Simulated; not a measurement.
# CH4FNbO2: a spread of methods and bases

How do the results and run time of CH4FNbO2 respond when the settings are drawn wide?

Program: an electronic-structure code, Gaussian basis. Level of theory: the settings change from run to run. These are calculated values, not measurements.

## Step 1: The relaxed structure

The geometry comes from an earlier relaxation with PBE0-D4 in a triple-zeta def2 set; it is a stationary point, not always the lowest conformer. Nb takes a core potential in def2 sets; no spin-orbit term is included.

9 atoms, charge 0, spin multiplicity 1.

Atoms are counted from 1 here; the program's logs count them from 0.

Bond lengths: C1–Nb2 2.147 Å, C1–H6 1.094 Å, C1–H7 1.095 Å, C1–H8 1.095 Å, Nb2–O3 1.691 Å, Nb2–O4 1.885 Å, Nb2–F5 1.874 Å, O4–H9 0.959 Å. Angles: Nb2–C1–H6 110.8°, Nb2–C1–H7 109.7°, Nb2–C1–H8 110.5°, H6–C1–H7 107.9°, H6–C1–H8 108.9°, H7–C1–H8 109.0°, C1–Nb2–O3 104.4°, C1–Nb2–O4 107.4°, C1–Nb2–F5 109.0°, O3–Nb2–O4 110.0°, O3–Nb2–F5 110.8°, O4–Nb2–F5 114.6°, Nb2–O4–H9 131.3°.

## Step 2: HSE06/def2-TZVPP

Set apart from the defaults: atoms shaken by 0.03 Å, density fitting with def2-universal-jkfit, D4 dispersion, high accuracy, the search for lower states set to off.

Contents of in.yaml:

```yaml
crystal:
  periodic: [false, false, false]
  atoms:
    - {symbol: C, position_ang: [-0.411190, -0.408905, -1.307526]}
    - {symbol: Nb, position_ang: [0.596897, 0.275853, 0.424431]}
    - {symbol: O, position_ang: [1.591945, -1.008600, 0.941351]}
    - {symbol: O, position_ang: [-0.721068, 0.561147, 1.833893]}
    - {symbol: F, position_ang: [1.646866, 1.839052, 0.148012]}
    - {symbol: H, position_ang: [-0.935295, -1.292362, -1.025829]}
    - {symbol: H, position_ang: [0.331747, -0.592253, -2.054622]}
    - {symbol: H, position_ang: [-1.114084, 0.365054, -1.571712]}
    - {symbol: H, position_ang: [-0.866724, 0.136880, 2.677634]}
basis:
  gaussian: {orbitals: def2-TZVPP, fitting: {mean_field: def2-universal-jkfit}}
hamiltonian: {xc: {name: HSE06}, dispersion: d4}
accuracy: high
scf: {lower_state_search: off}
output: {forces: true}
```

On the command line:

```bash
$ dft run in.yaml --threads 4 --pin off --events-out ev --progress --plain --max-ram 10444MiB
```

The log of the run, shortened:

```text
Functional definition: HSE06
  name "HSE06"
  cite "Heyd, Scuseria & Ernzerhof, J. Chem. Phys. 118, 8207 (2003) doi:10.1063/1.1564060"
  cite "Krukau, Vydrov, Izmaylov & Scuseria, J. Chem. Phys. 125, 224106 (2006) doi:10.1063/1.2404663"
  cite "Heyd & Scuseria, J. Chem. Phys. 120, 7274 (2004) doi:10.1063/1.1668634"
  cite "Ernzerhof & Perdew, J. Chem. Phys. 109, 3313 (1998) doi:10.1063/1.476928"
  cite "Perdew, Burke & Ernzerhof, Phys. Rev. Lett. 77, 3865 (1996) doi:10.1103/PhysRevLett.77.3865"
  parent pbe
[...]
  # The whole range is PBE's own exchange, as in plane waves. The composition of these papers is wPBEh.
[...]
633 factors; integrals over basis functions are off by at most 1.6e0 eV
633 factors; integrals over basis functions are off by at most 3.3e-9 eV
[...]
mean field -9463.49372496 eV, -347.7769798059 hartree, gradient 3.1e-8 eV, S^2 0.000000; 0 other end points of the search recorded, 0 dependent functions left out
[...]
reference -9463.49373288 eV, -347.7769800968 hartree; 24, 24 occupied and 212, 212 virtual orbitals, 633 factors
Total energy: -9463.63363585 eV, -347.7821214361 hartree
Atom 0 at    -0.411190    -0.408905    -1.307526 Å, force     0.270969     0.678280     0.745476 eV/Å
Atom 1 at     0.596897     0.275853     0.424431 Å, force     0.260073     0.299335     2.707520 eV/Å
Atom 2 at     1.591945    -1.008600     0.941351 Å, force    -0.594349     0.733612    -0.637320 eV/Å
Atom 3 at    -0.721068     0.561147     1.833893 Å, force     0.848708    -0.056278    -1.460239 eV/Å
Atom 4 at     1.646866     1.839052     0.148012 Å, force    -0.476665    -0.712903    -0.116571 eV/Å
Atom 5 at    -0.935295    -1.292362    -1.025829 Å, force    -0.436757    -0.916362    -0.010316 eV/Å
Atom 6 at     0.331747    -0.592253    -2.054622 Å, force     0.283623    -0.226074    -0.785513 eV/Å
Atom 7 at    -1.114084     0.365054    -1.571712 Å, force    -0.297889     0.304458    -0.436456 eV/Å
Atom 8 at    -0.866724     0.136880     2.677634 Å, force     0.142285    -0.104069    -0.006579 eV/Å
Dipole moment:    -0.481041    -0.053993    -0.054428 e Å
Checks for a lower state left out: stability, starts, cluster_reference, orbital_swaps, neighbouring_geometries, increment
```

Wall time 3.6 s (4 threads of Intel Xeon at 2.60GHz, shared host); peak memory 0.57 GiB.

Largest force 2.736 eV/Å, dipole 2.34 D.

## Step 3: MP2/def2-mTZVPP

Set apart from the defaults: finite nuclei, correlated electrons set to outside_noble_gas, high accuracy, the search for lower states set to off.

Contents of in.yaml:

```yaml
crystal:
  periodic: [false, false, false]
  atoms:
    - {symbol: C, position_ang: [-0.409940, -0.378081, -1.269361]}
    - {symbol: Nb, position_ang: [0.600124, 0.300906, 0.499511]}
    - {symbol: O, position_ang: [1.604389, -0.989254, 0.932585]}
    - {symbol: O, position_ang: [-0.708921, 0.572021, 1.828676]}
    - {symbol: F, position_ang: [1.612670, 1.821345, 0.079317]}
    - {symbol: H, position_ang: [-0.952159, -1.307567, -1.073828]}
    - {symbol: H, position_ang: [0.322385, -0.575459, -2.058896]}
    - {symbol: H, position_ang: [-1.118402, 0.378745, -1.621267]}
    - {symbol: H, position_ang: [-0.861546, 0.131143, 2.666162]}
basis:
  gaussian: {orbitals: def2-mTZVPP, nuclear_model: gaussian}
hamiltonian: {xc: {name: HF}}
correlation: {method: mp2, electrons: outside_noble_gas}
accuracy: high
scf: {lower_state_search: off}
output: {forces: true}
```

Same command.

The log of the run, shortened:

```text
Functional definition: HF
  name "HF"
  cite "Fock, Z. Phys. 61, 126 (1930) doi:10.1007/BF01340294"
  parent pbe
[...]
2972 factors; integrals over basis functions are off by at most 8.2e-9 eV
[...]
mean field -9414.68058333 eV, -345.9831299378 hartree, gradient 1.2e-8 eV, S^2 0.000000; 0 other end points of the search recorded, 0 dependent functions left out
8 core orbitals not correlated: weight in the atoms' cores, before any rotation towards them, 0.952 or more for the frozen orbitals, at most 0.049 for the correlated occupied ones
reference -9414.68058333 eV, -345.9831299378 hartree; 16, 16 occupied and 120, 120 virtual orbitals, 2972 factors
second order -26.59411817 eV of doubles, -0.00000000 eV of singles
[...]
Total energy: -9441.27470150 eV, -346.9604457542 hartree
Atom 0 at    -0.409940    -0.378081    -1.269361 Å, force    -0.261780    -0.304749    -0.525527 eV/Å
Atom 1 at     0.600124     0.300906     0.499511 Å, force    -1.305945     1.283230    -0.958465 eV/Å
Atom 2 at     1.604389    -0.989254     0.932585 Å, force     1.698381    -2.181819     0.721383 eV/Å
Atom 3 at    -0.708921     0.572021     1.828676 Å, force    -0.900254     0.258781     0.806751 eV/Å
Atom 4 at     1.612670     1.821345     0.079317 Å, force     0.864099     1.100645    -0.305754 eV/Å
Atom 5 at    -0.952159    -1.307567    -1.073828 Å, force     0.010882     0.052841    -0.076409 eV/Å
Atom 6 at     0.322385    -0.575459    -2.058896 Å, force    -0.084709    -0.001172     0.013297 eV/Å
Atom 7 at    -1.118402     0.378745    -1.621267 Å, force     0.063483    -0.069686     0.032541 eV/Å
Atom 8 at    -0.861546     0.131143     2.666162 Å, force    -0.084157    -0.138071     0.292183 eV/Å
Dipole moment:    -0.353404    -0.109572     0.212757 e Å
Checks for a lower state left out: starts, cluster_reference, orbital_swaps, neighbouring_geometries, increment
```

Wall time 7.5 s (4 threads of Intel Xeon at 2.60GHz, shared host); peak memory 0.72 GiB.

Largest force 2.857 eV/Å, dipole 2.05 D.

## Step 4: B3LYP/def2-mTZVP

This run has multiplicity 3.

in.yaml: that of step 3 with these lines changed.

```diff
@@ -13,7 +13,4 @@
 basis:
-  gaussian: {orbitals: def2-mTZVPP, nuclear_model: gaussian}
-hamiltonian: {xc: {name: HF}}
-correlation: {method: mp2, electrons: outside_noble_gas}
-accuracy: high
-scf: {lower_state_search: off}
-output: {forces: true}
+  gaussian: {orbitals: def2-mTZVP}
+magnetization: {spin_polarized: true, initial_magnetization: 2}
+hamiltonian: {xc: {name: B3LYP}}
```

The command is unchanged.

The log of the run, shortened:

```text
Functional definition: B3LYP
  name "B3LYP"
  cite "Stephens, Devlin, Chabalowski & Frisch, J. Phys. Chem. 98, 11623 (1994) doi:10.1021/j100096a001"
  cite "Becke, Phys. Rev. A 38, 3098 (1988) doi:10.1103/PhysRevA.38.3098"
  cite "Lee, Yang & Parr, Phys. Rev. B 37, 785 (1988) doi:10.1103/PhysRevB.37.785"
  cite "Vosko, Wilk & Nusair, Can. J. Phys. 58, 1200 (1980) doi:10.1139/p80-159"
[...]
1165 factors; their error is unknown
[...]
mean field -9467.63417299 eV, -347.9291384644 hartree, gradient 8.2e-6 eV, S^2 2.005221; 6 other end points of the search recorded, 0 dependent functions left out
reference -9467.63451433 eV, -347.9291510083 hartree; 25, 23 occupied and 106, 108 virtual orbitals, 1165 factors
Total energy: -9467.63451433 eV, -347.9291510083 hartree
```

It took 4.9 s on 4 threads of Intel Xeon at 2.60GHz, shared host.

⟨S²⟩ 2.005.

## Step 5: RPA/def2-SVP

This run has a point charge of 2.00 e beside it, high accuracy.

in.yaml: that of step 4 with these lines changed.

```diff
@@ -13,4 +13,5 @@
 basis:
-  gaussian: {orbitals: def2-mTZVP}
-magnetization: {spin_polarized: true, initial_magnetization: 2}
-hamiltonian: {xc: {name: B3LYP}}
+  gaussian: {orbitals: def2-SVP, point_charges: [{charge: 2.00, position_ang: [5.582, 0.029, 0.435]}]}
+hamiltonian: {xc: {name: HF}}
+correlation: {method: rpa}
+accuracy: high
```

Launched as before.

The log of the run:

```text
Functional definition: HF
  name "HF"
  cite "Fock, Z. Phys. 61, 126 (1930) doi:10.1007/BF01340294"
  parent pbe
  exchange = exact_x
  correlation = 0
2455 factors; integrals over basis functions are off by at most 3.7e-9 eV
mean field evaluation 1: about -9396.1387 eV, gradient 7.1e1 eV
mean field evaluation 2: about -9396.2602 eV, gradient 7.1e1 eV
mean field evaluation 4: about -9406.1490 eV, gradient 1.1e1 eV
mean field evaluation 8: about -9406.4304 eV, gradient 1.1e0 eV
mean field evaluation 16: about -9406.4366 eV, gradient 5.1e-6 eV
mean field -9406.43655812 eV, -345.6801675993 hartree, gradient 7.7e-8 eV, S^2 0.000000; 0 other end points of the search recorded, 0 dependent functions left out
4 core orbitals not correlated: weight in the atoms' cores, before any rotation towards them, 1.000 or more for the frozen orbitals, at most 0.000 for the correlated occupied ones
reference -9406.43655812 eV, -345.6801675993 hartree; 20, 20 occupied and 83, 83 virtual orbitals, 2455 factors
Total energy: -9436.20288842 eV, -346.7740600615 hartree
```

Run time: 2.9 s. Hardware: 4 threads of Intel Xeon at 2.60GHz, shared host; peak memory 0.56 GiB.

## Step 6: PBE0-DH/STO-3G

Options: finite nuclei.

in.yaml: that of step 5 with these lines changed.

```diff
@@ -13,5 +13,3 @@
 basis:
-  gaussian: {orbitals: def2-SVP, point_charges: [{charge: 2.00, position_ang: [5.582, 0.029, 0.435]}]}
-hamiltonian: {xc: {name: HF}}
-correlation: {method: rpa}
-accuracy: high
+  gaussian: {orbitals: STO-3G, nuclear_model: gaussian}
+hamiltonian: {xc: {name: PBE0-DH}}
```

Launched as before.

The log of the run, shortened:

```text
Functional definition: PBE0-DH
  name "PBE0-DH"
  cite "Brémond & Adamo, J. Chem. Phys. 135, 024106 (2011) doi:10.1063/1.3604569"
  cite "Perdew, Burke & Ernzerhof, Phys. Rev. Lett. 77, 3865 (1996) doi:10.1103/PhysRevLett.77.3865"
[...]
677 factors; integrals over basis functions are off by at most 1.9e-4 eV
[...]
mean field -108956.52508555 eV, -4004.0784435086 hartree, gradient 7.9e-6 eV, S^2 0.000000; 0 other end points of the search recorded, 0 dependent functions left out
18 core orbitals not correlated: weight in the atoms' cores, before any rotation towards them, 0.999 or more for the frozen orbitals, at most 0.000 for the correlated occupied ones
reference -108956.52509763 eV, -4004.0784439527 hartree; 20, 20 occupied and 13, 13 virtual orbitals, 677 factors
second order -15.56951384 eV of doubles, -0.00000000 eV of singles
Total energy: -108958.47128686 eV, -4004.1499650878 hartree
```

Run time: 0.85 s. Hardware: 4 threads of Intel Xeon at 2.60GHz, shared host.

## Step 7: BHLYP/x2c-TZVPPall

Set apart from the defaults: D3(BJ) dispersion.

in.yaml: that of step 6 with these lines changed.

```diff
@@ -13,3 +13,4 @@
 basis:
-  gaussian: {orbitals: STO-3G, nuclear_model: gaussian}
-hamiltonian: {xc: {name: PBE0-DH}}
+  gaussian: {orbitals: x2c-TZVPPall}
+hamiltonian: {xc: {name: BHLYP}, dispersion: d3bj}
+output: {forces: true}
```

Same command.

The log of the run, shortened:

```text
Functional definition: BHLYP
  name "BHLYP"
  cite "Becke, J. Chem. Phys. 98, 1372 (1993) doi:10.1063/1.464304"
  cite "Becke, Phys. Rev. A 38, 3098 (1988) doi:10.1103/PhysRevA.38.3098"
  cite "Lee, Yang & Parr, Phys. Rev. B 37, 785 (1988) doi:10.1103/PhysRevB.37.785"
[...]
1700 factors; their error is unknown
[...]
mean field -111857.69588731 eV, -4110.6945039890 hartree, gradient 4.4e-5 eV, S^2 0.000000; 0 other end points of the search recorded, 0 dependent functions left out
[...]
reference -111857.69610241 eV, -4110.6945118939 hartree; 38, 38 occupied and 221, 221 virtual orbitals, 1700 factors
Total energy: -111857.96829076 eV, -4110.7045146313 hartree
Relativity: scalar
Atom 0 at    -0.409940    -0.378081    -1.269361 Å, force    -0.165816    -0.088289    -0.294286 eV/Å
Atom 1 at     0.600124     0.300906     0.499511 Å, force     0.538976    -0.555179     0.314976 eV/Å
Atom 2 at     1.604389    -0.989254     0.932585 Å, force    -0.465952     0.598593    -0.205651 eV/Å
Atom 3 at    -0.708921     0.572021     1.828676 Å, force    -0.011793    -0.263846     0.391464 eV/Å
Atom 4 at     1.612670     1.821345     0.079317 Å, force    -0.106247    -0.083811     0.003982 eV/Å
Atom 5 at    -0.952159    -1.307567    -1.073828 Å, force     0.153714     0.274613    -0.045491 eV/Å
Atom 6 at     0.322385    -0.575459    -2.058896 Å, force    -0.207539     0.066983     0.225468 eV/Å
Atom 7 at    -1.118402     0.378745    -1.621267 Å, force     0.197111    -0.217985     0.089918 eV/Å
Atom 8 at    -0.861546     0.131143     2.666162 Å, force     0.067547     0.268920    -0.480380 eV/Å
Dipole moment:    -0.517297    -0.003297     0.090304 e Å
```

It took 5.5 s on 4 threads of Intel Xeon at 2.60GHz, shared host; peak memory 0.93 GiB.

Largest force 0.835 eV/Å, dipole 2.52 D.

## Step 8: CAM-B3LYP/ANO-RCC-VTZP

This run has multiplicity 3, finite nuclei.

in.yaml: that of step 7 with these lines changed.

```diff
@@ -13,4 +13,5 @@
 basis:
-  gaussian: {orbitals: x2c-TZVPPall}
-hamiltonian: {xc: {name: BHLYP}, dispersion: d3bj}
+  gaussian: {orbitals: ANO-RCC-VTZP, nuclear_model: gaussian}
+magnetization: {spin_polarized: true, initial_magnetization: 2}
+hamiltonian: {xc: {name: CAM-B3LYP}}
 output: {forces: true}
```

Launched as before.

The log of the run, shortened:

```text
Functional definition: CAM-B3LYP
  name "CAM-B3LYP"
  cite "Yanai, Tew & Handy, Chem. Phys. Lett. 393, 51 (2004) doi:10.1016/j.cplett.2004.06.011"
  cite "Iikura, Tsuneda, Yanai & Hirao, J. Chem. Phys. 115, 3540 (2001) doi:10.1063/1.1383587"
  cite "Becke, Phys. Rev. A 38, 3098 (1988) doi:10.1103/PhysRevA.38.3098"
  cite "Lee, Yang & Parr, Phys. Rev. B 37, 785 (1988) doi:10.1103/PhysRevB.37.785"
  cite "Vosko, Wilk & Nusair, Can. J. Phys. 58, 1200 (1980) doi:10.1139/p80-159"
[...]
  # Exact exchange under (alpha + beta erf(omega r))/r, Becke's under what is left of 1/r.
[...]
1773 factors; their error is unknown
459 factors; integrals over basis functions are off by at most 1.1e-5 eV
[...]
mean field -111857.99286613 eV, -4110.7054177594 hartree, gradient 3.4e-5 eV, S^2 2.004921; 6 other end points of the search recorded, 0 dependent functions left out
[...]
Total energy: -111857.99304246 eV, -4110.7054242394 hartree
Relativity: scalar
Atom 0 at    -0.409940    -0.378081    -1.269361 Å, force    -2.352418    -1.697288    -4.516412 eV/Å
Atom 1 at     0.600124     0.300906     0.499511 Å, force     1.755919    -0.683622     2.281559 eV/Å
Atom 2 at     1.604389    -0.989254     0.932585 Å, force     0.449453    -0.808496    -0.286530 eV/Å
Atom 3 at    -0.708921     0.572021     1.828676 Å, force    -1.622772     0.548187     1.068462 eV/Å
Atom 4 at     1.612670     1.821345     0.079317 Å, force     0.622025     1.688679    -0.574386 eV/Å
Atom 5 at    -0.952159    -1.307567    -1.073828 Å, force     0.182750     0.038754     0.859238 eV/Å
Atom 6 at     0.322385    -0.575459    -2.058896 Å, force     0.573179     0.306825     0.497983 eV/Å
Atom 7 at    -1.118402     0.378745    -1.621267 Å, force     0.322205     0.474789     0.744403 eV/Å
Atom 8 at    -0.861546     0.131143     2.666162 Å, force     0.069659     0.132173    -0.074317 eV/Å
Dipole moment:    -0.880493    -0.294452    -0.624534 e Å
```

Wall time 44 s (4 threads of Intel Xeon at 2.60GHz, shared host); peak memory 2.1 GiB.

Largest force 5.368 eV/Å, dipole 5.37 D, ⟨S²⟩ 2.005.

## Step 9: wPBEh/def2-SVPD

Options: multiplicity 3, a point charge of -1.00 e beside it.

in.yaml: that of step 8 with these lines changed.

```diff
@@ -13,5 +13,5 @@
 basis:
-  gaussian: {orbitals: ANO-RCC-VTZP, nuclear_model: gaussian}
+  gaussian: {orbitals: def2-SVPD, point_charges: [{charge: -1.00, position_ang: [4.769, 0.603, -0.632]}]}
 magnetization: {spin_polarized: true, initial_magnetization: 2}
-hamiltonian: {xc: {name: CAM-B3LYP}}
+hamiltonian: {xc: {name: wPBEh}}
 output: {forces: true}
```

Same command.

The log of the run, shortened:

```text
Functional definition: wPBEh
  name "wPBEh"
  cite "Heyd, Scuseria & Ernzerhof, J. Chem. Phys. 118, 8207 (2003) doi:10.1063/1.1564060"
  cite "Krukau, Vydrov, Izmaylov & Scuseria, J. Chem. Phys. 125, 224106 (2006) doi:10.1063/1.2404663"
  cite "Heyd & Scuseria, J. Chem. Phys. 120, 7274 (2004) doi:10.1063/1.1668634"
  cite "Ernzerhof & Perdew, J. Chem. Phys. 109, 3313 (1998) doi:10.1063/1.476928"
  cite "Perdew, Burke & Ernzerhof, Phys. Rev. Lett. 77, 3865 (1996) doi:10.1103/PhysRevLett.77.3865"
  parent pbe
[...]
1302 factors; their error is unknown
165 factors; integrals over basis functions are off by at most 4.4e-7 eV
[...]
mean field -9450.30836822 eV, -347.2924268830 hartree, gradient 1.7e-5 eV, S^2 2.008044; 8 other end points of the search recorded, 0 dependent functions left out
[...]
reference -9450.30842911 eV, -347.2924291208 hartree; 25, 23 occupied and 130, 132 virtual orbitals, 1302 factors
Total energy: -9450.30842911 eV, -347.2924291208 hartree
Atom 0 at    -0.409940    -0.378081    -1.269361 Å, force    -1.839210    -1.083234    -3.339799 eV/Å
Atom 1 at     0.600124     0.300906     0.499511 Å, force     2.452205    -0.112507     0.623517 eV/Å
Atom 2 at     1.604389    -0.989254     0.932585 Å, force     0.566960    -1.598223     0.313977 eV/Å
Atom 3 at    -0.708921     0.572021     1.828676 Å, force    -2.122438     0.627821     1.480204 eV/Å
Atom 4 at     1.612670     1.821345     0.079317 Å, force    -0.004364     1.595230    -0.359720 eV/Å
Atom 5 at    -0.952159    -1.307567    -1.073828 Å, force    -0.073291    -0.297309     0.783322 eV/Å
Atom 6 at     0.322385    -0.575459    -2.058896 Å, force     0.810437     0.228745     0.147982 eV/Å
Atom 7 at    -1.118402     0.378745    -1.621267 Å, force     0.044661     0.578256     0.466465 eV/Å
Atom 8 at    -0.861546     0.131143     2.666162 Å, force     0.152581     0.109703    -0.017492 eV/Å
Dipole moment:    -0.405034    -0.253066    -0.549698 e Å
```

Run time: 9.5 s. Hardware: 4 threads of Intel Xeon at 2.60GHz, shared host; peak memory 0.57 GiB.

Largest force 3.964 eV/Å, dipole 3.50 D, ⟨S²⟩ 2.008.

## Step 10: The runs in one table

| level | charge | multiplicity | geometry | functions | energy (eV) | time |
| --- | --- | --- | --- | --- | --- | --- |
| HSE06/def2-TZVPP | 0 | 1 | shaken | 236 | -9463.634 | 3.6 s |
| MP2/def2-mTZVPP | 0 | 1 | relaxed | 144 | -9441.275 | 7.5 s |
| B3LYP/def2-mTZVP | 0 | 3 | relaxed | 131 | -9467.635 | 4.9 s |
| RPA/def2-SVP | 0 | 1 | relaxed, point charge | 107 | -9436.203 | 2.9 s |
| PBE0-DH/STO-3G | 0 | 1 | relaxed | 51 | -108958.471 | 0.85 s |
| BHLYP/x2c-TZVPPall | 0 | 1 | relaxed | 259 | -111857.968 | 5.5 s |
| CAM-B3LYP/ANO-RCC-VTZP | 0 | 3 | relaxed | 244 | -111857.993 | 44 s |
| wPBEh/def2-SVPD | 0 | 3 | relaxed, point charge | 155 | -9450.308 | 9.5 s |

## Step 11: What came out

| quantity | value |
| --- | --- |
| runs | 8 |
| quickest | PBE0-DH/STO-3G, 0.85 s |
| slowest | CAM-B3LYP/ANO-RCC-VTZP, 44 s |
| spread of total energies, same state and geometry | 102416.7 eV |
| dipole, same state and geometry | 2.05 to 2.52 D |

CAM-B3LYP/ANO-RCC-VTZP took 51 times as long as PBE0-DH/STO-3G. The jobs differ in tasks and options as well as level. Total energies at one charge and spin differ by 102417 eV between levels, so only differences within one level mean anything. Some of these runs are scalar-relativistic and others not, which shifts the totals of all-electron atoms past neon by several eV an atom and more; core potentials, where a basis has them, take the core out of the total altogether. At the PBE0-D4/def2-TZVP geometry and in the same state, the sound runs without point charges leave forces up to 2.86 eV/Å (MP2/def2-mTZVPP).
